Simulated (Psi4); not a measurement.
# C2H3Br (vinyl bromide): BHLYP/aug-cc-pVDZ

What is the vertical electron affinity of C2H3Br (vinyl bromide) at BHLYP/aug-cc-pVDZ? 

Program for the calculation: Psi4 1.11.

**Experimental background.**

From NIST CCCBDB, for the gas: dipole moment 1.42 D.

How close the calculation comes is told below.

**1. The structure to begin with**

C2H3Br: 6 atoms, total charge 0, spin state singlet. As SMILES, `C=CBr`. The shape is that of a PBE0-D4/def2-TZVP optimisation.

Bond lengths: C1–C2 1.319 Å, C2–Br3 1.881 Å, C1–H4 1.083 Å, C1–H5 1.084 Å, C2–H6 1.082 Å. Angles: C1–C2–Br3 123.4°, C1–C2–H6 124.1°, Br3–C2–H6 112.6°, C2–C1–H4 122.5°, C2–C1–H5 119.4°, H4–C1–H5 118.1°.

**2. The energy at BHLYP/aug-cc-pVDZ**

The input, input.json:

```json
{
 "schema_name": "qcschema_input",
 "schema_version": 1,
 "molecule": {
  "schema_name": "qcschema_molecule",
  "schema_version": 2,
  "symbols": ["C", "C", "Br", "H", "H", "H"],
  "geometry": [-1.04021864, 0.39230714, -0.89384046, 0.79018898, 0.04864155, 0.76184309, 2.27116734, -3.11683868, 1.41128526, -1.82143142, -1.13995839, -2.00176799, -1.80542544, 2.27267912, -1.1708932, 1.60573808, 1.54316925, 1.8933733],
  "molecular_charge": 0,
  "molecular_multiplicity": 1,
  "fix_symmetry": "c1",
  "fix_com": true,
  "fix_orientation": true
 },
 "driver": "energy",
 "model": {
  "method": "bhhlyp",
  "basis": "aug-cc-pVDZ"
 },
 "keywords": {
  "puream": true,
  "e_convergence": 1e-09,
  "d_convergence": 1e-08,
  "scf_type": "pk",
  "dft_radial_points": 99,
  "dft_spherical_points": 590,
  "scf_properties": ["MULLIKEN_CHARGES", "MAYER_INDICES", "QUADRUPOLE"]
 }
}
```

Launch:

```sh
$ psi4 --qcschema input.json -n 1 --memory 1600MB
```

stdout:

```text
[...]
  Running in c1 symmetry.
[...]
  Nuclear repulsion =  145.186771132796622
[...]
  Multiplicity = 1
[...]
  Nalpha       = 25
  Nbeta        = 25
[...]
    Number of basis functions: 109
[...]
   @RKS iter   1: -2651.83265702524886   -1.71708e+00   6.79185e-03 DIIS/ADIIS
[...]
   @RKS iter  11: -2652.06376610499092   -1.63709e-11   9.36367e-09 DIIS
[...]
    Orbital Energies [Eh]
    ---------------------
    Doubly Occupied:
       1A   -485.634702     2A    -63.553783     3A    -57.195520
       4A    -57.193009     5A    -57.192891     6A    -10.660153
       7A    -10.614939     8A     -9.157286     9A     -6.904991
      10A     -6.894331    11A     -6.893989    12A     -2.874782
      13A     -2.871114    14A     -2.870805    15A     -2.861159
      16A     -2.861147    17A     -0.949867    18A     -0.848637
      19A     -0.671607    20A     -0.560170    21A     -0.517491
      22A     -0.431937    23A     -0.406290    24A     -0.348737
      25A     -0.310106
[...]
  @RKS Final Energy: -2652.06376610499092
   => Energetics <=
    Nuclear Repulsion Energy =            145.1867711327966219
    One-Electron Energy =               -3974.6745759549899049
    Two-Electron Energy =                1230.1343233230363694
    DFT Exchange-Correlation Energy =     -52.7102846058343246
    Empirical Dispersion Energy =           0.0000000000000000
    VV10 Nonlocal Energy =                  0.0000000000000000
    Total Energy =                      -2652.0637661049909184
[...]
 Multipole Moments:
 ------------------------------------------------------------------------------------
     Multipole            Electronic (a.u.)      Nuclear  (a.u.)        Total (a.u.)
 ------------------------------------------------------------------------------------
 L = 1.  Multiply by 2.5417464519 to convert [e a0] to [Debye]
 Dipole X            :        -76.2601902           75.9695602           -0.2906301
 Dipole Y            :        104.2895232         -103.7677717            0.5217515
 Dipole Z            :        -47.4749282           47.3237120           -0.1512162
 Magnitude           :                                                    0.6160818
 L = 2.  Multiply by 1.3450342976 to convert [e a0^2] to [Debye ang]
 Quadrupole XX       :       -223.7241368          199.9313269          -23.7928099
 Quadrupole XY       :        250.0027216         -249.5269436            0.4757780
[...]
  Mulliken Charges: (a.u.)
   Center  Symbol    Alpha    Beta     Spin     Total
       1     C     2.57303  2.57303  0.00000  0.85394
       2     C     2.89651  2.89651  0.00000  0.20698
       3    BR    17.39010 17.39010  0.00000  0.21980
       4     H     0.69848  0.69848  0.00000 -0.39696
       5     H     0.67753  0.67753  0.00000 -0.35505
       6     H     0.76436  0.76436  0.00000 -0.52871
   Total alpha = 25.00000, Total beta = 25.00000, Total charge =  0.00000
  Mayer Bond Indices:
[...]
```

The result, in JSON:

```text
{
 "driver": "energy",
 "model": {
  "method": "bhhlyp",
  "basis": "aug-cc-pVDZ"
 },
 "success": true,
 "return_result": -2652.063766104991,
 "properties": {
  "calcinfo_nbasis": 109,
  "calcinfo_nmo": 109,
  "calcinfo_nalpha": 25,
  "calcinfo_nbeta": 25,
  "calcinfo_natom": 6,
  "nuclear_repulsion_energy": 145.18677113279662,
  "return_energy": -2652.063766104991,
  "scf_one_electron_energy": -3974.67457595499,
  "scf_two_electron_energy": 1230.1343233230364,
  "scf_xc_energy": -52.710284605834325,
  "scf_dipole_moment": [-0.29063008501849197, 0.5217514816912683, -0.1512162054210009],
  "scf_total_energy": -2652.063766104991,
  "scf_iterations": 11
 }
}
```

It took 50 s on 1 thread of Intel Xeon at 2.70GHz, shared host; peak memory 0.76 GiB.

**3. The doublet anion at the same level**

The input, job.py:

```python
import psi4

psi4.set_memory('1600 MB')
psi4.set_num_threads(1)
psi4.set_output_file('c2h3br.out', False)

geom = psi4.geometry("""
-1 2
C
C 1 1.31868
Br 2 1.881025 1 123.38309
H 1 1.082634 2 122.4794 3 0.00055
H 1 1.084245 4 118.13206 2 -179.99959
H 2 1.081788 1 124.05378 4 -179.99945
units angstrom
symmetry c1
no_reorient
no_com
""")

psi4.set_options({
    'basis': 'aug-cc-pVDZ',
    'reference': 'uks',
    'puream': True,
    'e_convergence': 1e-09,
    'd_convergence': 1e-08,
    'scf_type': 'pk',
    'dft_radial_points': 99,
    'dft_spherical_points': 590,
    'maxiter': 100,
})

e, wfn = psi4.energy('bhhlyp', return_wfn=True)
psi4.oeprop(wfn, 'MAYER_INDICES', 'MULLIKEN_CHARGES', 'DIPOLE', title='BHHLYP')
print(f'total energy {e:.8f} hartree = {e * 27.211386:.5f} eV')
```

Launch:

```sh
$ python job.py
```

c2h3br.out:

```text
[...]
  Running in c1 symmetry.
[...]
  Nuclear repulsion =  145.186772304885039
[...]
  Multiplicity = 2
[...]
  Nalpha       = 26
  Nbeta        = 25
[...]
    Number of basis functions: 109
[...]
   @UKS iter   1: -2651.53172896096794   -1.41616e+00   8.78834e-03 DIIS/ADIIS
[...]
   @UKS iter  19: -2652.01083882774219   -1.50067e-11   8.32849e-09 DIIS
[...]
   @S^2 Observed:                7.542870012E-01
[...]
    Orbital Energies [Eh]
    ---------------------
    Alpha Occupied:
       1A   -485.449244     2A    -63.368056     3A    -57.009404
       4A    -57.007504     5A    -57.007503     6A    -10.416102
       7A    -10.379346     8A     -8.971213     9A     -6.717432
      10A     -6.709076    11A     -6.708865    12A     -2.687408
      13A     -2.684393    14A     -2.684380    15A     -2.676553
      16A     -2.676549    17A     -0.744940    18A     -0.639302
      19A     -0.460527    20A     -0.342145    21A     -0.298982
      22A     -0.224705    23A     -0.220013    24A     -0.166175
      25A     -0.121066    26A      0.086854
    Alpha Virtual:
[...]
  @UKS Final Energy: -2652.01083882774219
   => Energetics <=
    Nuclear Repulsion Energy =            145.1867723048850394
    One-Electron Energy =               -3984.4989010465433239
    Two-Electron Energy =                1240.1254455945540940
    DFT Exchange-Correlation Energy =     -52.8241556806380643
    Empirical Dispersion Energy =           0.0000000000000000
    VV10 Nonlocal Energy =                  0.0000000000000000
    Total Energy =                      -2652.0108388277421909
[...]
 Multipole Moments:
 ------------------------------------------------------------------------------------
     Multipole            Electronic (a.u.)      Nuclear  (a.u.)        Total (a.u.)
 ------------------------------------------------------------------------------------
 L = 1.  Multiply by 2.5417464519 to convert [e a0] to [Debye]
 Dipole X            :          0.0001279           -0.0000065            0.0001215
 Dipole Y            :         -8.5309572            7.5859176           -0.9450396
 Dipole Z            :         10.4509921           -8.3479597            2.1030324
 Magnitude           :                                                    2.3056117
[...]
  Mulliken Charges: (a.u.)
   Center  Symbol    Alpha    Beta     Spin     Total
       1     C     3.34332  2.43934  0.90399  0.21734
       2     C     2.88875  2.69087  0.19787  0.42038
       3    BR    17.55705 17.50727  0.04977 -0.06432
       4     H     0.71858  0.76750 -0.04892 -0.48609
       5     H     0.69397  0.74547 -0.05150 -0.43943
       6     H     0.79833  0.84954 -0.05121 -0.64787
   Total alpha = 26.00000, Total beta = 25.00000, Total charge = -1.00000
  Mayer Bond Indices:
[...]
```

On the terminal:

```text
total energy -2652.01083883 hartree = -72164.89061 eV
```

Run time: 80 s. Hardware: 1 thread of Intel Xeon at 2.70GHz, shared host; peak memory 0.76 GiB.

**4. Outcome**

Level: BHLYP/aug-cc-pVDZ.

```
                                         quantity           value
                     singlet C2H3Br: total energy  -2652.06377 Eh
                    singlet C2H3Br: dipole moment          1.57 D
                      singlet C2H3Br: HOMO energy        -8.44 eV
                      singlet C2H3Br: LUMO energy         0.26 eV
                    singlet C2H3Br: HOMO–LUMO gap         8.70 eV
                      doublet anion: total energy  -2652.01084 Eh
doublet anion: HOMO energy (highest over α and β)         2.36 eV
 doublet anion: LUMO energy (lowest over α and β)         3.48 eV
                              doublet anion: ⟨S²⟩           0.754
vertical electron affinity (to the doublet anion)       -1.440 eV
```

**Reading.** The anion lies 1.44 eV (139 kJ/mol) above the neutral: the electron isn't bound at this level, and such a value depends on the basis. At BHLYP/aug-cc-pVDZ: Experiment gives 1.42 D for the dipole moment (NIST CCCBDB), so the computed value is 0.15 D (10 %) too high. Mulliken charges (doublet anion) run from -0.65 on H6 to +0.42 on C2; in a basis this large or diffuse they mean little. The HOMO (doublet anion) lies at positive energy, 2.36 eV; only total energies tell whether the electron is bound.
